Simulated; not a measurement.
# C6H16F2N2Ti: one molecule under many settings, part 2 of 2

Gaussian basis; the settings change from run to run.

### Step 9. r2SCAN0/def2-SVPD

Set apart from the defaults: multiplicity 3.

Input file in.yaml:

```yaml
crystal:
  periodic: [false, false, false]
  atoms:
    - {symbol: C, position_ang: [-0.842594, 1.080390, -2.007221]}
    - {symbol: C, position_ang: [0.661349, 0.968936, -1.863539]}
    - {symbol: N, position_ang: [1.123568, 1.003563, -0.493419]}
    - {symbol: C, position_ang: [2.564878, 0.932067, -0.402665]}
    - {symbol: Ti, position_ang: [0.052531, 1.050890, 1.052799]}
    - {symbol: F, position_ang: [-1.006569, 2.481351, 1.048680]}
    - {symbol: F, position_ang: [1.185025, 0.993364, 2.424657]}
    - {symbol: N, position_ang: [-1.088053, -0.446685, 1.083799]}
    - {symbol: C, position_ang: [-2.519183, -0.270806, 1.201593]}
    - {symbol: C, position_ang: [-0.723213, -1.839498, 0.950534]}
    - {symbol: C, position_ang: [0.770615, -2.081758, 0.893761]}
    - {symbol: H, position_ang: [-1.117793, 1.077829, -3.063523]}
    - {symbol: H, position_ang: [-1.349765, 0.241318, -1.525727]}
    - {symbol: H, position_ang: [-1.215778, 2.007793, -1.565796]}
    - {symbol: H, position_ang: [1.141782, 1.788770, -2.419010]}
    - {symbol: H, position_ang: [1.008759, 0.037153, -2.339072]}
    - {symbol: H, position_ang: [2.945799, 0.004068, -0.854069]}
    - {symbol: H, position_ang: [3.033218, 1.771935, -0.933517]}
    - {symbol: H, position_ang: [2.895943, 0.961316, 0.636007]}
    - {symbol: H, position_ang: [-3.041479, -0.665545, 0.317592]}
    - {symbol: H, position_ang: [-2.909430, -0.803593, 2.079365]}
    - {symbol: H, position_ang: [-2.780894, 0.783288, 1.301887]}
    - {symbol: H, position_ang: [-1.148291, -2.395137, 1.800407]}
    - {symbol: H, position_ang: [-1.199817, -2.257019, 0.048436]}
    - {symbol: H, position_ang: [0.973115, -3.153564, 0.849973]}
    - {symbol: H, position_ang: [1.214995, -1.618326, 0.010923]}
    - {symbol: H, position_ang: [1.269682, -1.682598, 1.780744]}
basis:
  gaussian: {orbitals: def2-SVPD}
magnetization: {spin_polarized: true, initial_magnetization: 2}
hamiltonian: {xc: {name: r2SCAN0}}
output: {forces: true}
```

Run with:

```sh
dft run in.yaml --threads 11 --pin off --events-out ev --progress --plain --max-ram 174080MiB --backend cuda --devices 0, --max-vram 75GiB
```

Standard output, cut to the lines that bear on the results:

```text
Functional definition: r2SCAN0
  name "r2SCAN0"
  cite "Bursch, Neugebauer, Ehlert & Grimme, J. Chem. Phys. 156, 134105 (2022) doi:10.1063/5.0086040"
  cite "Furness, Kaplan, Ning, Perdew & Sun, J. Phys. Chem. Lett. 11, 8208 (2020) doi:10.1021/acs.jpclett.0c02405"
  cite "Furness, Kaplan, Ning, Perdew & Sun, J. Phys. Chem. Lett. 11, 9248 (2020) doi:10.1021/acs.jpclett.0c03077"
  parent r2scan
[...]
3249 factors; their error is unknown
[...]
mean field -37991.17991672 eV, -1396.1501105926 hartree, gradient 1.6e-5 eV, S^2 2.024816; 6 other end points of the search recorded, 0 dependent functions left out
[...]
reference -37991.17993773 eV, -1396.1501113649 hartree; 54, 52 occupied and 314, 316 virtual orbitals, 3249 factors
Total energy: -37991.17993773 eV, -1396.1501113649 hartree
Atom 0 at    -0.842594     1.080390    -2.007221 Å, force     0.083729     0.082645     0.016376 eV/Å
[...]
Atom 17 at     3.033218     1.771935    -0.933517 Å, force     0.014984     0.031063    -0.107806 eV/Å
Atom 18 at     2.895943     0.961316     0.636007 Å, force    -0.103276     0.001845     0.090023 eV/Å
Atom 19 at    -3.041479    -0.665545     0.317592 Å, force     0.004073    -0.112273    -0.016434 eV/Å
Atom 20 at    -2.909430    -0.803593     2.079365 Å, force    -0.003359    -0.113642     0.028452 eV/Å
Atom 21 at    -2.780894     0.783288     1.301887 Å, force     0.114119     0.080516    -0.015217 eV/Å
Atom 22 at    -1.148291    -2.395137     1.800407 Å, force    -0.082462    -0.101408     0.016129 eV/Å
Atom 23 at    -1.199817    -2.257019     0.048436 Å, force    -0.106541     0.016535    -0.017449 eV/Å
Atom 24 at     0.973115    -3.153564     0.849973 Å, force    -0.003113    -0.066432    -0.013449 eV/Å
Atom 25 at     1.214995    -1.618326     0.010923 Å, force     0.021143     0.054004    -0.088980 eV/Å
Atom 26 at     1.269682    -1.682598     1.780744 Å, force     0.009448     0.056499     0.039595 eV/Å
Dipole moment:    -0.054965    -0.830463    -0.817321 e Å
```

Run time: 21 s. Hardware: 1 × H100 with 11 threads of AMD EPYC 7R13, shared host.

Largest force 3.094 eV/Å, dipole 5.60 D, ⟨S²⟩ 2.025.

### Step 10. revPBE/x2c-TZVPPall

Options: D4 dispersion, the search for lower states set to light.

Edit in.yaml of step 9 so:

```diff
@@ -31,5 +31,4 @@
 basis:
-  gaussian: {orbitals: def2-SVPD}
-magnetization: {spin_polarized: true, initial_magnetization: 2}
-hamiltonian: {xc: {name: r2SCAN0}}
-output: {forces: true}
+  gaussian: {orbitals: x2c-TZVPPall}
+hamiltonian: {xc: {name: revPBE}, dispersion: d4}
+scf: {lower_state_search: light}
```

Same command.

Standard output:

```text
Functional definition: revPBE
  name "revPBE"
  cite "Zhang & Yang, Phys. Rev. Lett. 80, 890 (1998) doi:10.1103/PhysRevLett.80.890"
  cite "Perdew, Burke & Ernzerhof, Phys. Rev. Lett. 77, 3865 (1996) doi:10.1103/PhysRevLett.77.3865"
  parameter kappa = 1.245
  parameter beta = 0.06672455060314922
  exchange = pbe_x(kappa = kappa, mu = beta*pi^2/3)
  correlation = pbe_c(beta = beta)
3079 factors; their error is unknown
mean field evaluation 1: about -38109.0086 eV, gradient 1.3e2 eV
mean field evaluation 2: about -37561.1154 eV, gradient 5.6e2 eV
mean field evaluation 4: about -38079.9680 eV, gradient 2.0e2 eV
mean field evaluation 8: about -38144.6211 eV, gradient 9.0e-1 eV
mean field -38144.62216136 eV, -1401.7890090766 hartree, gradient 2.4e-5 eV, S^2 0.000000; 0 other end points of the search recorded, 0 dependent functions left out
reference -38144.62225275 eV, -1401.7890124349 hartree; 53, 53 occupied and 545, 545 virtual orbitals, 3079 factors
Total energy: -38146.91359682 eV, -1401.8732177764 hartree
Relativity: scalar
```

It took 16 s on 1 × H100 with 11 threads of AMD EPYC 7R13, shared host.

### Step 11. The runs in one table

```tsv
level	charge	multiplicity	geometry	functions	energy (eV)	time
B2PLYP/aug-cc-pVDZ	-1	2	relaxed	433	-38001.511	40 s
revPBE0/6-31G	0	1	relaxed	151	-38004.647	4.4 s
B3LYP/def2-SVPD	1	2	relaxed	368	-37999.104	20 s
PBE0/def2-SVP	0	3	relaxed, point charge	251	-37979.411	18 s
SVWN5/def2-TZVP	0	1	relaxed	451	-37850.012	21 s
PBE-QIDH/pcseg-2	0	1	relaxed	580	-37996.172	20 s
wB97X/def2-TZVP	0	1	shaken	451	-38014.032	22 s
r2SCAN0/def2-SVPD	0	3	relaxed	368	-37991.180	21 s
revPBE/x2c-TZVPPall	0	1	relaxed	598	-38146.914	16 s
```

### Step 12. What came out

What follows sums up all 2 parts.

```
                                         quantity                     value
                                             runs                         9
                                         quickest      revPBE0/6-31G, 4.4 s
                                          slowest  B2PLYP/aug-cc-pVDZ, 40 s
spread of total energies, same state and geometry                  296.9 eV
                  dipole, same state and geometry            3.19 to 3.31 D
```

**Reading.** B2PLYP/aug-cc-pVDZ took 9 times as long as revPBE0/6-31G. The jobs differ in tasks and options as well as level. Total energies at one charge and spin differ by 297 eV between levels, so only differences within one level mean anything. Some of these runs are scalar-relativistic and others not, which shifts the totals of all-electron atoms past neon by eV; core potentials, where a basis has them, take the core out of the total altogether. At the PBE0-D4/def2-TZVP geometry and in the same state, runs without warnings or point charges leave forces up to 0.72 eV/Å (SVWN5/def2-TZVP).
